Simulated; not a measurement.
# Si: a line through a two-coordinate scan, part 2 of 2

One line of a two-coordinate grid on Si (Ia-3, No. 206; 8 atoms in the cell): c/a of the conventional cell is varied, at volume per atom = 17.965 Å³.

DFT PBEsol, scalar-relativistic, plane waves, PAW. Earlier steps stand in the parts before.

## (8) Changed: mp_grid.shift [0.5, 0.5, 0.5], ecutwfc left out

input.yaml reads:

```yaml
crystal:
  lattice:
    - [-3.2733725949, 3.2733725949, 3.3532428862]
    - [3.2733725949, -3.2733725949, 3.3532428862]
    - [3.2733725949, 3.2733725949, -3.3532428862]
  atoms:
    - { symbol: Si, position: [0.2047947401, 0.2047947401, 0.2047947401] }
    - { symbol: Si, position: [0.5, 0.0, 0.2952052599] }
    - { symbol: Si, position: [0.2952052599, 0.5, 0.0] }
    - { symbol: Si, position: [0.0, 0.2952052599, 0.5] }
    - { symbol: Si, position: [0.7952052599, 0.7952052599, 0.7952052599] }
    - { symbol: Si, position: [0.5, 0.0, 0.7047947401] }
    - { symbol: Si, position: [0.7047947401, 0.5, 0.0] }
    - { symbol: Si, position: [0.0, 0.7047947401, 0.5] }
kpoints:
  mp_grid: { grid: [10, 10, 10], shift: [0.5, 0.5, 0.5] }
hamiltonian:
  xc: pbesol
  pseudopotentials: { kind: paw, paw: { folder: soft_1 } }
scf:
  occupations: { method: gaussian, width: 0.15 }
output:
  forces: true
  eigenvalues: true
  stress: true
```

Started as:

```sh
> dft run input.yaml --threads 4 --pin off --max-ram 8192MiB --backend cpu --events-out ev --progress --plain --runs-dir out
```

Standard output, shortened:

```text
Warning: <dir> the record states the generating functional pbe (its physics header spells it `PBE`), which answers neither for hamiltonian.xc's functional nor for the pbesol family's — results may be inconsistent (PPs are generated against a specific XC)
Warning: RAYON_NUM_THREADS=4 ignored (pool sized by the plan → 4); use --threads N
[...]
Pseudopotentials: kind: paw
Pseudopotential: Si, paw, valence charge 4, recommended cutoff 420 eV (normal), <dir>
Functional definition: PBEsol
[...]
Crystal: 8 atoms, lattice volume = 143.720 Å³
Basis set: ecut = 420 eV, 2803 PW (Γ), exchange–correlation on 80×80×80 points (8 copies of the dense FFT grid, shifted against one another)
Bands: 24, of which v1, the nominal top of the filled ones, is band 16 counted from 1 (15 counted from 0)
Symmetry: 8 space group operations
Space group: Ibca (ITA 73), of the structure as read, at distance tolerance 5.2e-5 Å
k-points: 170 of 1000
[...]
SCF iter   1: F=—  HF=-4971.730703 eV  |F-HF|=—  |Δ(HF+E_count)|=         —  Δρ=4.55e-2  dr2=2.67e0  ethr=3.10e-3  ⟨swp⟩=7.9  Hψ=26702  notcnv=0
[...]
SCF iter   7: F=-4970.979233 eV  HF=-4970.979233 eV  |F-HF|=2.06e-10  |Δ(HF+E_count)|=   7.21e-9  Δρ=1.08e-6  dr2=1.65e-9  ethr=1.49e-10  ⟨swp⟩=2.0  Hψ=13938  notcnv=0
[...]
SCF converged after 7 iterations
Free energy (F): -4970.979233 eV
[...]
E sigma→0 (E₀):  -4970.972929 eV
Entropy (-TS):   -0.012609 eV (-1.576 meV/atom)
Fermi energy:    7.645766 eV
[...]
--- Forces (eV/Å), atoms counted from 1 ---
  atom   1  Si     0.04858837    -0.13195572     0.07540716
  atom   2  Si    -0.04858837     0.13195572     0.07540716
  atom   3  Si     0.04858837     0.13195572    -0.07540716
  atom   4  Si    -0.04858837    -0.13195572    -0.07540716
  atom   5  Si    -0.04858837     0.13195572    -0.07540716
  atom   6  Si     0.04858837    -0.13195572    -0.07540716
  atom   7  Si    -0.04858837    -0.13195572     0.07540716
  atom   8  Si     0.04858837     0.13195572     0.07540716
[...]
--- Stress (GPa, compression-positive) ---
        1.253834       0.000000       0.000000
        0.000000       1.286592       0.000000
        0.000000       0.000000      -2.331645
  P = ⅓ Tr σ = 0.0696 GPa (0.696 kbar)
--- Band table (eV; the first three rows and the last of 170) ---
[... band rows left out ...]
[...]
```

Wall time 3 s (4 threads of AMD EPYC 9R45 (Zen 5), shared host); peak memory 0.76 GiB.

```csv
run,ending,energy change,pressure (GPa),gap (eV),force (eV/Å),cycles,time
step 7,converged,0,0.1,0.00,0.16,7,2.9 s
variant,converged,0.0 meV/atom,0.1,0.00,0.16,7,3 s
```

Changing the k-point mesh leaves the energy as it was (0.0 meV/atom).

## (9) Point (17.965 Å³, 1.049)

input.yaml reads:

```yaml
crystal:
  lattice:
    - [-3.2471693979, 3.2471693979, 3.4075795662]
    - [3.2471693979, -3.2471693979, 3.4075795662]
    - [3.2471693979, 3.2471693979, -3.4075795662]
  atoms:
    - { symbol: Si, position: [0.2047947401, 0.2047947401, 0.2047947401] }
    - { symbol: Si, position: [0.5, 0.0, 0.2952052599] }
    - { symbol: Si, position: [0.2952052599, 0.5, 0.0] }
    - { symbol: Si, position: [0.0, 0.2952052599, 0.5] }
    - { symbol: Si, position: [0.7952052599, 0.7952052599, 0.7952052599] }
    - { symbol: Si, position: [0.5, 0.0, 0.7047947401] }
    - { symbol: Si, position: [0.7047947401, 0.5, 0.0] }
    - { symbol: Si, position: [0.0, 0.7047947401, 0.5] }
basis:
  ecutwfc: 420
kpoints:
  mp_grid: { grid: [10, 10, 10] }
hamiltonian:
  xc: pbesol
  pseudopotentials: { kind: paw, paw: { folder: soft_1 } }
scf:
  occupations: { method: gaussian, width: 0.15 }
output:
  forces: true
  stress: true
  eigenvalues: true
```

Started as:

```sh
> dft run input.yaml --threads 4 --pin off --max-ram 8192MiB --backend cpu --events-out ev --progress --plain --runs-dir out
```

Standard output, shortened:

```text
[...]
SCF converged after 7 iterations
Free energy (F): -4970.900984 eV
[...]
E sigma→0 (E₀):  -4970.894887 eV
Entropy (-TS):   -0.012193 eV (-1.524 meV/atom)
Fermi energy:    7.629229 eV
[...]
--- Forces (eV/Å), atoms counted from 1 ---
  atom   1  Si     0.11145303    -0.25759961     0.14587821
  atom   2  Si    -0.11145303     0.25759961     0.14587821
  atom   3  Si     0.11145303     0.25759961    -0.14587821
  atom   4  Si    -0.11145303    -0.25759961    -0.14587821
  atom   5  Si    -0.11145303     0.25759961    -0.14587821
  atom   6  Si     0.11145303    -0.25759961    -0.14587821
  atom   7  Si    -0.11145303    -0.25759961     0.14587821
  atom   8  Si     0.11145303     0.25759961     0.14587821
[...]
--- Stress (GPa, compression-positive) ---
        2.489591       0.000000       0.000000
        0.000000       2.603099       0.000000
        0.000000       0.000000      -4.718927
  P = ⅓ Tr σ = 0.1246 GPa (1.246 kbar)
--- Band table (eV; the first three rows and the last of 171) ---
  k-point 0: bands = ["-5.1544", "-0.7020", "-0.4897", "-0.3833", "-0.0527", "1.0601", "1.1966", "1.2343", "2.5804", "2.6253", "3.3997", "3.4424", "3.5767", "5.8433", "6.3505", "7.0511", "8.6962", "9.6622", "9.7453", "11.1369", "11.5086", "11.6195", "12.9195", "12.9229"]
[...]
```

Wall time 3 s (4 threads of AMD EPYC 9R45 (Zen 5), shared host); peak memory 0.76 GiB.

Energy on the map's scale: 13 meV/atom.

## (10) Point (17.965 Å³, 1.075)

input.yaml: that of step 9 with these lines changed.

```diff
@@ -2,5 +2,5 @@
   lattice:
-    - [-3.2471693979, 3.2471693979, 3.4075795662]
-    - [3.2471693979, -3.2471693979, 3.4075795662]
-    - [3.2471693979, 3.2471693979, -3.4075795662]
+    - [-3.2211860575, 3.2211860575, 3.4627750119]
+    - [3.2211860575, -3.2211860575, 3.4627750119]
+    - [3.2211860575, 3.2211860575, -3.4627750119]
   atoms:
```

Started as:

```sh
> dft run input.yaml --threads 4 --pin off --max-ram 8192MiB --backend cpu --events-out ev --progress --plain --runs-dir out
```

Standard output, shortened:

```text
Warning: <dir> the record states the generating functional pbe (its physics header spells it `PBE`), which answers neither for hamiltonian.xc's functional nor for the pbesol family's — results may be inconsistent (PPs are generated against a specific XC)
Warning: RAYON_NUM_THREADS=4 ignored (pool sized by the plan → 4); use --threads N
[...]
Pseudopotentials: kind: paw
Pseudopotential: Si, paw, valence charge 4, recommended cutoff 420 eV (normal), <dir>
Functional definition: PBEsol
[...]
Crystal: 8 atoms, lattice volume = 143.720 Å³
Basis set: ecut = 420 eV, 2819 PW (Γ), exchange–correlation on 80×80×80 points (8 copies of the dense FFT grid, shifted against one another)
Bands: 24, of which v1, the nominal top of the filled ones, is band 16 counted from 1 (15 counted from 0)
Symmetry: 8 space group operations
Space group: Ibca (ITA 73), of the structure as read, at distance tolerance 5.2e-5 Å
k-points: 171 of 1000
[...]
SCF iter   1: F=—  HF=-4971.538563 eV  |F-HF|=—  |Δ(HF+E_count)|=         —  Δρ=4.55e-2  dr2=2.71e0  ethr=3.10e-3  ⟨swp⟩=7.7  Hψ=26435  notcnv=0
[...]
SCF iter   7: F=-4970.769987 eV  HF=-4970.769987 eV  |F-HF|=1.04e-10  |Δ(HF+E_count)|=   8.21e-9  Δρ=1.71e-6  dr2=5.76e-9  ethr=2.89e-10  ⟨swp⟩=2.0  Hψ=14015  notcnv=0
[...]
SCF converged after 7 iterations
Free energy (F): -4970.769987 eV
[...]
E sigma→0 (E₀):  -4970.763641 eV
Entropy (-TS):   -0.012692 eV (-1.586 meV/atom)
Fermi energy:    7.613186 eV
[...]
--- Forces (eV/Å), atoms counted from 1 ---
  atom   1  Si     0.18424968    -0.38291103     0.20866936
  atom   2  Si    -0.18424968     0.38291103     0.20866936
  atom   3  Si     0.18424968     0.38291103    -0.20866936
  atom   4  Si    -0.18424968    -0.38291103    -0.20866936
  atom   5  Si    -0.18424968     0.38291103    -0.20866936
  atom   6  Si     0.18424968    -0.38291103    -0.20866936
  atom   7  Si    -0.18424968    -0.38291103     0.20866936
  atom   8  Si     0.18424968     0.38291103     0.20866936
[...]
--- Stress (GPa, compression-positive) ---
        3.723762      -0.000000      -0.000000
       -0.000000       3.995592       0.000000
       -0.000000       0.000000      -7.053435
  P = ⅓ Tr σ = 0.2220 GPa (2.220 kbar)
--- Band table (eV; the first three rows and the last of 171) ---
[... band rows left out ...]
[...]
```

It took 3 s on 4 threads of AMD EPYC 9R45 (Zen 5), shared host; peak memory 0.75 GiB.

Energy on the map's scale: 29 meV/atom.

## (11) Point (17.965 Å³, 1.101)

input.yaml: that of step 10 with these lines changed.

```diff
@@ -2,5 +2,5 @@
   lattice:
-    - [-3.2211860575, 3.2211860575, 3.4627750119]
-    - [3.2211860575, -3.2211860575, 3.4627750119]
-    - [3.2211860575, 3.2211860575, -3.4627750119]
+    - [-3.1953376182, 3.1953376182, 3.519025319]
+    - [3.1953376182, -3.1953376182, 3.519025319]
+    - [3.1953376182, 3.1953376182, -3.519025319]
   atoms:
```

Started as:

```sh
> dft run input.yaml --threads 4 --pin off --max-ram 8192MiB --backend cpu --events-out ev --progress --plain --runs-dir out
```

Standard output, shortened:

```text
Warning: <dir> the record states the generating functional pbe (its physics header spells it `PBE`), which answers neither for hamiltonian.xc's functional nor for the pbesol family's — results may be inconsistent (PPs are generated against a specific XC)
Warning: RAYON_NUM_THREADS=4 ignored (pool sized by the plan → 4); use --threads N
[...]
Pseudopotentials: kind: paw
Pseudopotential: Si, paw, valence charge 4, recommended cutoff 420 eV (normal), <dir>
Functional definition: PBEsol
[...]
Crystal: 8 atoms, lattice volume = 143.720 Å³
Basis set: ecut = 420 eV, 2835 PW (Γ), exchange–correlation on 80×80×80 points (8 copies of the dense FFT grid, shifted against one another)
Bands: 24, of which v1, the nominal top of the filled ones, is band 16 counted from 1 (15 counted from 0)
Symmetry: 8 space group operations
Space group: Ibca (ITA 73), of the structure as read, at distance tolerance 5.2e-5 Å
k-points: 171 of 1000
[...]
SCF iter   1: F=—  HF=-4971.372798 eV  |F-HF|=—  |Δ(HF+E_count)|=         —  Δρ=4.55e-2  dr2=2.74e0  ethr=3.10e-3  ⟨swp⟩=7.8  Hψ=26628  notcnv=0
[...]
SCF iter   7: F=-4970.586481 eV  HF=-4970.586481 eV  |F-HF|=2.08e-10  |Δ(HF+E_count)|=   1.90e-8  Δρ=2.03e-6  dr2=8.04e-9  ethr=3.13e-10  ⟨swp⟩=11.8  Hψ=21776  notcnv=0
[...]
SCF converged after 7 iterations
Free energy (F): -4970.586481 eV
[...]
E sigma→0 (E₀):  -4970.578774 eV
Entropy (-TS):   -0.015414 eV (-1.927 meV/atom)
Fermi energy:    7.599545 eV
[...]
--- Forces (eV/Å), atoms counted from 1 ---
  atom   1  Si     0.26309194    -0.51123698     0.26695020
  atom   2  Si    -0.26309194     0.51123698     0.26695020
  atom   3  Si     0.26309194     0.51123698    -0.26695020
  atom   4  Si    -0.26309194    -0.51123698    -0.26695020
  atom   5  Si    -0.26309194     0.51123698    -0.26695020
  atom   6  Si     0.26309194    -0.51123698    -0.26695020
  atom   7  Si    -0.26309194    -0.51123698     0.26695020
  atom   8  Si     0.26309194     0.51123698     0.26695020
[...]
--- Stress (GPa, compression-positive) ---
        4.892540      -0.000000      -0.000000
       -0.000000       5.452387       0.000000
       -0.000000       0.000000      -9.257145
  P = ⅓ Tr σ = 0.3626 GPa (3.626 kbar)
--- Band table (eV; the first three rows and the last of 171) ---
[... band rows left out ...]
[...]
```

Run time: 2.6 s. Hardware: 4 threads of AMD EPYC 9R45 (Zen 5), shared host; peak memory 0.76 GiB.

That is 52 meV/atom from the zero.

## (12) The run at (17.965 Å³, 1.128)

input.yaml: that of step 11 with these lines changed.

```diff
@@ -2,5 +2,5 @@
   lattice:
-    - [-3.1953376182, 3.1953376182, 3.519025319]
-    - [3.1953376182, -3.1953376182, 3.519025319]
-    - [3.1953376182, 3.1953376182, -3.519025319]
+    - [-3.1697372743, 3.1697372743, 3.5760975928]
+    - [3.1697372743, -3.1697372743, 3.5760975928]
+    - [3.1697372743, 3.1697372743, -3.5760975928]
   atoms:
```

Started as:

```sh
> dft run input.yaml --threads 4 --pin off --max-ram 8192MiB --backend cpu --events-out ev --progress --plain --runs-dir out
```

Standard output, shortened:

```text
[...]
SCF converged after 7 iterations
Free energy (F): -4970.354929 eV
[...]
E sigma→0 (E₀):  -4970.345506 eV
Entropy (-TS):   -0.018847 eV (-2.356 meV/atom)
Fermi energy:    7.598249 eV
[...]
--- Forces (eV/Å), atoms counted from 1 ---
  atom   1  Si     0.34493949    -0.64265435     0.33019447
  atom   2  Si    -0.34493949     0.64265435     0.33019447
  atom   3  Si     0.34493949     0.64265435    -0.33019447
  atom   4  Si    -0.34493949    -0.64265435    -0.33019447
  atom   5  Si    -0.34493949     0.64265435    -0.33019447
  atom   6  Si     0.34493949    -0.64265435    -0.33019447
  atom   7  Si    -0.34493949    -0.64265435     0.33019447
  atom   8  Si     0.34493949     0.64265435     0.33019447
[...]
--- Stress (GPa, compression-positive) ---
        5.867526      -0.000000      -0.000000
       -0.000000       6.927315       0.000000
       -0.000000       0.000000     -11.197872
  P = ⅓ Tr σ = 0.5323 GPa (5.323 kbar)
--- Band table (eV; the first three rows and the last of 171) ---
  k-point 0: bands = ["-5.1726", "-0.7315", "-0.7307", "-0.4741", "0.3427", "0.9228", "1.1906", "1.3561", "2.6285", "2.6913", "3.3265", "3.4242", "3.7611", "5.1572", "6.5552", "7.5909", "7.7801", "10.0678", "10.3285", "10.7517", "11.5816", "11.9390", "12.4361", "12.5910"]
[...]
```

It took 2.7 s on 4 threads of AMD EPYC 9R45 (Zen 5), shared host; peak memory 0.76 GiB.

That is 81 meV/atom from the zero.

## (13) The line in numbers

What follows sums up all 2 parts.

| c/a of the conventional cell | step | energy (meV/atom) | slope (meV/atom per unit) | pressure (GPa) | largest force on an atom (eV/Å) |
| --- | --- | --- | --- | --- | --- |
| 0.886 | 3 | 74 | −1242 | 0.42 | 0.85 |
| 0.908 | 4 | 49 | −1046 | 0.32 | 0.66 |
| 0.930 | 5 | 28 | −811 | 0.21 | 0.48 |
| 0.953 | 6 | 13 | −544 | 0.13 | 0.32 |
| 0.976 | – | 3.2 | −271 | 0.07 | 0.16 |
| 1.000 | – | 0 | 0 | 0.05 | 0.01 |
| 1.024 | 7 | 3.3 | 265 | 0.07 | 0.16 |
| 1.049 | 9 | 13 | 518 | 0.12 | 0.32 |
| 1.075 | 10 | 29 | 759 | 0.22 | 0.47 |
| 1.101 | 11 | 52 | 979 | 0.36 | 0.63 |
| 1.128 | 12 | 81 | 1166 | 0.53 | 0.80 |

Energies count from the relaxed crystal. Rows without a step come from runs not printed here or follow by symmetry. Slopes come from the forces (and the stress, where the cell changes), not from differences of energies.

```csv
run,outcome
"step 8, run with mp_grid.shift [0.5, 0.5, 0.5], ecutwfc left out (against step 7)",0.0 meV/atom
```

**Reading.** The lowest point of the line is at 1.000, 0 meV/atom from the zero. A fit to energies and slopes at the lowest point and its two neighbours puts the minimum at 1.0001, with a curvature of about 11000 meV/atom per (unit)². The highest point computed, at 1.128, lies 81 meV/atom above the lowest. This is one cut through a surface in two coordinates; it holds the lowest point sampled, which need not be a minimum.
